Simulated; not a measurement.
**NaF: vibrations at Γ and dielectric response**

How strongly does the published phase of NaF (Fm-3m) screen an electric field, and what charges do its ions carry when they move? Which modes has it at Γ?

Program: an electronic-structure code. Linear response, PAW datasets, plane waves. Computed at 0 K without zero-point motion; spin polarisation is off.

## Step 1: The structure to begin with

The cell was relaxed beforehand with PBEsol.

Space group Fm-3m (No. 225), cubic; a = 4.629 Å in the conventional setting, 12.40 Å³ an atom. Around Na lie 6 F at 2.31 Å; around F lie 6 Na at 2.31 Å.

Structure file:

```xyz
2
Lattice="0.0000 2.3147 2.3147 2.3147 0.0000 2.3147 2.3147 2.3147 0.0000" Properties=species:S:1:pos:R:3 pbc="T T T"
Na    0.0000    0.0000    0.0000
F     2.3147    2.3147    2.3147
```

## Step 2: Phonons at Γ with PBEsol

input.yaml reads:

```yaml
crystal:
  lattice:
    - [0.0, 2.3147207616, 2.3147207616]
    - [2.3147207616, 0.0, 2.3147207616]
    - [2.3147207616, 2.3147207616, 0.0]
  atoms:
    - { symbol: Na, position: [0.0, 0.0, 0.0] }
    - { symbol: F, position: [0.5, 0.5, 0.5] }
kpoints:
  mp_grid: { grid: [8, 8, 8] }
hamiltonian:
  xc: pbesol
scf:
  occupations: { method: fixed }
phonons:
  method: dfpt
  dielectric: true
  qpoints: [[0, 0, 0]]
  rigid_motions: translations
```

Started as:

```console
$ dft run input.yaml --threads 1 --pin off --max-ram 2304MiB --backend cpu --events-out ev --progress --plain --runs-dir out
```

The program printed:

```text
Warning: RAYON_NUM_THREADS=1 ignored (pool sized by the plan → 1); use --threads N
Engine: dft, aarch64-unknown-linux-gnu
Pseudopotentials: kind: paw
Pseudopotential: Na, paw, valence charge 9, recommended cutoff 420 eV (normal), Na.paw
Pseudopotential: F, paw, valence charge 7, recommended cutoff 420 eV (normal), F.paw
Functional definition: PBEsol
  exchange = pbesol_x
  correlation = pbesol_c
Crystal: 2 atoms, lattice volume = 24.804 Å³
Basis set: ecut = 420 eV, 531 PW (Γ), exchange–correlation on 48×48×48 points (8 copies of the dense FFT grid, shifted against one another)
Bands: 12, of which v1, the nominal top of the filled ones, is band 8 counted from 1 (7 counted from 0)
Symmetry: 48 space group operations
k-points: 59 of 512 (irreducible under 8 space group operations, time reversal used)
Non-local potential: Na, projectors of the file, l = 0: 3, l = 1: 2, l = 2: 1
Non-local potential: F, projectors of the file, l = 0: 2, l = 1: 2, l = 2: 1
PAW form: soft (Blöchl's): semilocal exchange-correlation on the pseudo side does not see the compensation charge
PAW frozen core: Na, regenerated for the run's functional, and the local potential with it (the file was generated under x = pbe(κ = 0.804, μ = 0.2195149727645171), c = pbe(β = 0.06672455060314922))
PAW frozen core: F, regenerated for the run's functional, and the local potential with it (the file was generated under x = pbe(κ = 0.804, μ = 0.2195149727645171), c = pbe(β = 0.06672455060314922))
PAW one-centre angular grid: Na, 110 points (default); XC on 64 Gauss nodes
PAW one-centre angular grid: F, 110 points (default); XC on 64 Gauss nodes
Initial density: superposition of atomic densities (neutral atoms: chi_scale 0, normalization atom), corrected by the library's trained network
Initial wavefunctions: pseudopotential atomic-orbital guess
Functional: x = pbesol(κ = 0.804, μ = 0.12345679012345678), c = pbesol(β = 0.046)
SCF iter   1: F=—  HF=-2278.929735 eV  |F-HF|=—  |Δ(HF+E_count)|=         —  Δρ=1.16e-2  dr2=2.02e-2  ethr=1.77e-3  ⟨swp⟩=4.6  Hψ=3437  notcnv=0  defer=111
preconditioner: auto → none  [insulator: Δε(μ)=6.039 eV  Ē_g=26.112 eV  n_scr=8 (ndim 8)  ℏωp=27.9 eV  f_vac=0.108  ε∞_Penn≈2.1]
SCF iter   2: F=—  HF=-2278.923466 eV  |F-HF|=—  |Δ(HF+E_count)|=   6.27e-3  Δρ=5.02e-3  dr2=3.46e-3  ethr=1.26e-4  ⟨swp⟩=2.0  Hψ=1501  notcnv=0  defer=116
SCF iter   3: F=—  HF=-2278.922406 eV  |F-HF|=—  |Δ(HF+E_count)|=   1.06e-3  Δρ=4.69e-4  dr2=3.51e-5  ethr=2.16e-5  ⟨swp⟩=2.0  Hψ=995  notcnv=0  defer=116
SCF iter   4: F=—  HF=-2278.922409 eV  |F-HF|=—  |Δ(HF+E_count)|=   3.66e-6  Δρ=1.10e-4  dr2=6.78e-7  ethr=2.19e-7  ⟨swp⟩=2.0  Hψ=1180  notcnv=0  defer=79
SCF iter   5: F=—  HF=-2278.922415 eV  |F-HF|=—  |Δ(HF+E_count)|=   5.80e-6  Δρ=4.65e-5  dr2=3.85e-7  ethr=4.24e-9  ⟨swp⟩=2.0  Hψ=1115  notcnv=0  defer=2
SCF iter   6: F=—  HF=-2278.922415 eV  |F-HF|=—  |Δ(HF+E_count)|=   6.94e-8  Δρ=7.07e-6  dr2=8.99e-9  ethr=2.41e-9  ⟨swp⟩=2.0  Hψ=856  notcnv=0  defer=2
SCF iter   7: F=—  HF=-2278.922415 eV  |F-HF|=—  |Δ(HF+E_count)|=  7.08e-10  Δρ=9.42e-7  dr2=1.60e-10  ethr=5.62e-11  ⟨swp⟩=2.0  Hψ=886  notcnv=0  defer=2
SCF iter   8: F=-2278.922415 eV  HF=-2278.922415 eV  |F-HF|=0.00e0  |Δ(HF+E_count)|=  2.96e-11  Δρ=3.25e-8  dr2=1.72e-13  ethr=1.00e-12  ⟨swp⟩=6.9  Hψ=3698  notcnv=0
SCF 1 converged in 8 iterations: F = -2278.922415 eV  dr2 = 1.72e-13
DFPT response loops at Γ: preconditioner auto → none (the input reference at scf.mixing.eps_inf says where Resta's filter doesn't serve); β = 0.50; Broyden in place of MSR1
SCF converged after 8 iterations
Free energy (F): -2278.922415 eV
Harris-Foulkes:  -2278.922415 eV  (|F-HF|=0.00e0)
Internal energy: -2278.922415 eV  (E = F + TS)
E sigma→0 (E₀):  -2278.922415 eV
Fermi energy:    0.948497 eV
--- Per-component energies (eV) ---
  E_band       = -232.680196
  E_kinetic    = 328.467672
  E_local      = -1689.445824  (includes V_loc(G=0)·N_el)
  E_nonlocal   = 189.831119
  E_hartree    = 597.744187
  E_xc         = -118.093439
  E_vxc        = -152.454494  (∫ρ·V_xc dr)
  E_paw        = -447.019085  (= ΣΔE_a)
  E_vpaw       = -104.569038  (= ΣTr[D̂ρ^β])
  E_aug_tail   = 0.001978  (compensation charges beyond the density's cutoff)
  E_ewald      = -1140.506162
  E_core_change = 0.097136  (= ΣΔE_core)
  E_smearing   = -0.000000  (= −TS)
  E_closure    = 0.000000  (closes the sum)
  Σ components = -2278.922415   (vs F -2278.922415, Δ=0.00e0)
--- Band table (eV; the first three rows and the last of 59) ---
  k-point 0: bands = ["-45.7818", "-18.1010", "-17.8142", "-17.8142", "-17.8142", "0.9485", "0.9485", "0.9485", "7.1458", "19.8018", "19.8018", "19.8018"]
  k-point 1: bands = ["-45.7797", "-18.2899", "-17.8160", "-17.8160", "-17.6060", "0.6469", "0.9101", "0.9101", "7.6958", "18.0299", "20.0427", "20.0427"]
  k-point 2: bands = ["-45.7748", "-18.5174", "-17.8205", "-17.8205", "-17.3312", "0.0350", "0.8183", "0.8183", "9.0159", "15.9406", "20.5786", "20.5786"]
  k-point 58: bands = ["-45.7636", "-18.3144", "-17.9145", "-17.9145", "-17.3691", "0.0581", "0.0581", "0.3682", "14.0073", "14.0073", "16.1334", "17.7619"]
--- Phonons (Γ-DFPT): 2 representative perturbations + reference, on 59 of 512 k-points (Σ response iterations 7) ---
  k mesh reduced under 8 symmetry operations, with k and −k counted as one. Each operation leaves every solved perturbation unchanged. A smaller set is not considered because the run solves the response to a homogeneous field
  ASR residual: 2.359e-5 → 0.000e0 eV/Å²; symmetrization residual: 9.017e-7 eV/Å²
  ASR residual per site (eV/Å²): 2.36e-5 1.58e-6
  Γ frequencies (cm⁻¹): 0.00 0.00 0.00 239.24 239.24 239.24
  ε∞ (high-frequency dielectric tensor):
        1.894992    -0.000000     0.000000
        0.000000     1.894992    -0.000000
        0.000000     0.000000     1.894992
  ε⁰ (static dielectric tensor: ions relaxed, cell fixed):
        5.308172    -0.000000    -0.000000
        0.000000     5.308172    -0.000000
       -0.000000     0.000000     5.308172
  ε⁰ − ε∞ (ionic part):
        3.413180    -0.000000    -0.000000
       -0.000000     3.413180     0.000000
       -0.000000     0.000000     3.413180
  softest optical mode at Γ: 239.24 cm⁻¹; the repairs (sum rule, projections) moved no ω² at Γ by more than (0.60 cm⁻¹)²
  Born effective charges Z* (e; rows j = field, columns β = displacement):
    site 0:
         1.01210    0.00000   -0.00000
        -0.00000    1.01210   -0.00000
        -0.00000   -0.00000    1.01210
    site 1:
        -1.01210   -0.00000    0.00000
         0.00000   -1.01210    0.00000
         0.00000    0.00000   -1.01210
  Z* charge neutrality: 3.880e-5 e pre-enforcement
  k-mesh period / interband length: 26.2 Å / 0.88 Å = 29.80 at k = (0.0000, 0.0000, 0.0000), direct gap 6.197 eV — 14 or more, which is no proof of convergence
  optical modes at Γ without the LO–TO term, one row a degenerate level:
      ω (cm⁻¹)  modes    IR ((D/Å)²/amu)
        239.24      3             6.8156
  optical modes at Γ + LO–TO along q̂ = [1.0000, 0.0000, 0.0000]:
      ω (cm⁻¹)  modes    IR ((D/Å)²/amu)
        239.24      2             4.5437
        400.40      1             2.2719
  optical modes at Γ + LO–TO along q̂ = [0.0000, 1.0000, 0.0000]:
      ω (cm⁻¹)  modes    IR ((D/Å)²/amu)
        239.24      2             4.5437
        400.40      1             2.2719
  optical modes at Γ + LO–TO along q̂ = [0.0000, 0.0000, 1.0000]:
      ω (cm⁻¹)  modes    IR ((D/Å)²/amu)
        239.24      2             4.5437
        400.40      1             2.2719
--- Phonons (arbitrary-q DFPT): 1 explicit q-point ---
  q = [0, 0, 0] (of the zone-centre solve; hermiticity 8.24e-7, symmetrization 6.53e-14): -0.00 -0.00 0.00 239.24 239.24 239.24
  sum rule: each row above includes the acoustic sum rule's correction from the zone centre's row sums; it moved no ω² by more than (0.53 cm⁻¹)²
```

It took 8.7 s on 1 thread of an Arm CPU, shared host; peak memory 0.34 GiB.

The clamped-ion dielectric constant is 1.89. Mean Born charges: Na +1.01, F -1.01 e.

Optical modes without the LO–TO term:

```tsv
frequency (cm⁻¹)	modes	IR strength ((D/Å)²/amu)	IR active
239	3	6.82	yes
```

```csv
IR line (cm⁻¹),relative intensity
239,100
```

## Step 3: Dielectric tensor and Born charges, r2SCAN

This run takes the cell relaxed with r2SCAN (a = 4.594 Å).

input.yaml reads:

```yaml
crystal:
  lattice:
    - [0.0, 2.297241782, 2.297241782]
    - [2.297241782, 0.0, 2.297241782]
    - [2.297241782, 2.297241782, 0.0]
  atoms:
    - { symbol: Na, position: [0.0, 0.0, 0.0] }
    - { symbol: F, position: [0.5, 0.5, 0.5] }
kpoints:
  mp_grid: { grid: [8, 8, 8] }
hamiltonian:
  xc: r2scan
scf:
  occupations: { method: fixed }
dielectric: {}
```

Started as:

```console
$ dft run input.yaml --threads 1 --pin off --max-ram 2304MiB --backend cpu --events-out ev --progress --plain --runs-dir out
```

The program printed (excerpt; [...] marks lines left out):

```text
Warning: RAYON_NUM_THREADS=1 ignored (pool sized by the plan → 1); use --threads N
[...]
[... 1 set-up line as earlier in the session ...]
Pseudopotential: Na, paw, valence charge 9, recommended cutoff 500 eV (meta_gga), Na.paw
Pseudopotential: F, paw, valence charge 7, recommended cutoff 500 eV (meta_gga), F.paw
Functional definition: r2SCAN
[...]
Crystal: 2 atoms, lattice volume = 24.247 Å³
Basis set: ecut = 500 eV, 609 PW (Γ), exchange–correlation on 96×96×96 points (64 copies of the dense FFT grid, shifted against one another)
Bands: 12, of which v1, the nominal top of the filled ones, is band 8 counted from 1 (7 counted from 0)
[... 1 set-up line as earlier in the session ...]
k-points: 59 of 512 (irreducible under 8 space group operations, time reversal used)
[...]
SCF iter   1: F=—  HF=-2301.341562 eV  |F-HF|=—  |Δ(HF+E_count)|=         —  Δρ=9.65e-3  dr2=1.38e-2  dr2_τ=2.77e-2  ethr=1.77e-3  ⟨swp⟩=4.7  Hψ=3637  notcnv=0  defer=107
[...]
--- Dielectric response (ions clamped): 1 representative field direction + reference, on 59 of 512 k-points (Σ response iterations 6) ---
  k mesh reduced under 8 symmetry operations, with k and −k counted as one. Each operation leaves every solved perturbation unchanged. A smaller set is not considered because the run solves the response to a homogeneous field
  ε∞ (high-frequency dielectric tensor):
        1.815448    -0.000000     0.000000
        0.000000     1.815448    -0.000000
        0.000000     0.000000     1.815448
  Born effective charges Z* (e; rows j = field, columns β = displacement):
    site 0:
         1.00214    0.00000   -0.00000
        -0.00000    1.00214   -0.00000
        -0.00000   -0.00000    1.00214
    site 1:
        -1.00214   -0.00000    0.00000
         0.00000   -1.00214    0.00000
         0.00000    0.00000   -1.00214
  Z* charge neutrality: 1.664e-3 e pre-enforcement
  k-mesh period / interband length: 26.0 Å / 0.81 Å = 31.97 at k = (0.0000, 0.0000, 0.0000), direct gap 7.281 eV — 14 or more, which is no proof of convergence
```

It took 11 s on 1 thread of an Arm CPU, shared host; peak memory 0.46 GiB.

The clamped-ion dielectric constant is 1.82. Mean Born charges: Na +1.00, F -1.00 e.

## Step 4: Field response with PBE

Changes to input.yaml since step 3:

```diff
@@ -11,3 +11,3 @@
 hamiltonian:
-  xc: r2scan
+  xc: pbe
 scf:
```

Started as:

```console
$ dft run input.yaml --threads 1 --pin off --max-ram 2304MiB --backend cpu --events-out ev --progress --plain --runs-dir out
```

The program printed (excerpt; [...] marks lines left out):

```text
Warning: RAYON_NUM_THREADS=1 ignored (pool sized by the plan → 1); use --threads N
[...]
[... 3 set-up lines as earlier in the session ...]
Functional definition: PBE
[...]
Crystal: 2 atoms, lattice volume = 24.247 Å³
Basis set: ecut = 420 eV, 459 PW (Γ), exchange–correlation on 48×48×48 points (8 copies of the dense FFT grid, shifted against one another)
Bands: 12, of which v1, the nominal top of the filled ones, is band 8 counted from 1 (7 counted from 0)
[... 1 set-up line as earlier in the session ...]
k-points: 59 of 512 (irreducible under 8 space group operations, time reversal used)
[...]
SCF iter   1: F=—  HF=-2297.413231 eV  |F-HF|=—  |Δ(HF+E_count)|=         —  Δρ=7.27e-4  dr2=8.05e-5  ethr=1.77e-3  ⟨swp⟩=4.7  Hψ=3451  notcnv=0  defer=111
[...]
--- Dielectric response (ions clamped): 1 representative field direction + reference, on 59 of 512 k-points (Σ response iterations 7) ---
  k mesh reduced under 8 symmetry operations, with k and −k counted as one. Each operation leaves every solved perturbation unchanged. A smaller set is not considered because the run solves the response to a homogeneous field
  ε∞ (high-frequency dielectric tensor):
        1.878836    -0.000000     0.000000
        0.000000     1.878836    -0.000000
        0.000000     0.000000     1.878836
  Born effective charges Z* (e; rows j = field, columns β = displacement):
    site 0:
         1.00861   -0.00000    0.00000
         0.00000    1.00861    0.00000
         0.00000   -0.00000    1.00861
    site 1:
        -1.00861    0.00000    0.00000
         0.00000   -1.00861   -0.00000
         0.00000    0.00000   -1.00861
  Z* charge neutrality: 1.046e-6 e pre-enforcement
  k-mesh period / interband length: 26.0 Å / 0.86 Å = 30.21 at k = (0.0000, 0.0000, 0.0000), direct gap 6.456 eV — 14 or more, which is no proof of convergence
```

Run time: 5.5 s. Hardware: 1 thread of an Arm CPU, shared host; peak memory 0.3 GiB.

ε∞ along the axes: 1.88. Mean Born charges: Na +1.01, F -1.01 e.

## Step 5: What came out

| quantity | value |
| --- | --- |
| ε∞, PBEsol at the PBEsol cell | 1.89 |
| ε∞, r2SCAN at the r2SCAN cell | 1.82 |
| ε∞, PBE at the r2SCAN cell | 1.88 |
| Born charges (mean of the diagonal), PBE | Na +1.01, F -1.01 e |
| optical modes | 239 cm⁻¹ |
| highest mode with the LO–TO term | 400 cm⁻¹ |
| static dielectric constant | 5.3 |

What this shows: A mean ε∞ of 1.9 (PBE) means a refractive index near 1.37 below the gap. PBE screens more (1.88 for PBE, 1.82 for r2SCAN), in step with its smaller gap on the mesh (6.46 and 7.28 eV). The ions raise the dielectric constant from 1.9 to 5.3, so the lattice does most of the static screening. All zone-centre modes are real; only Γ was computed.

These are semilocal Kohn-Sham gaps, which aren't the measured quantity. Such gaps usually fall short of the measured ones.
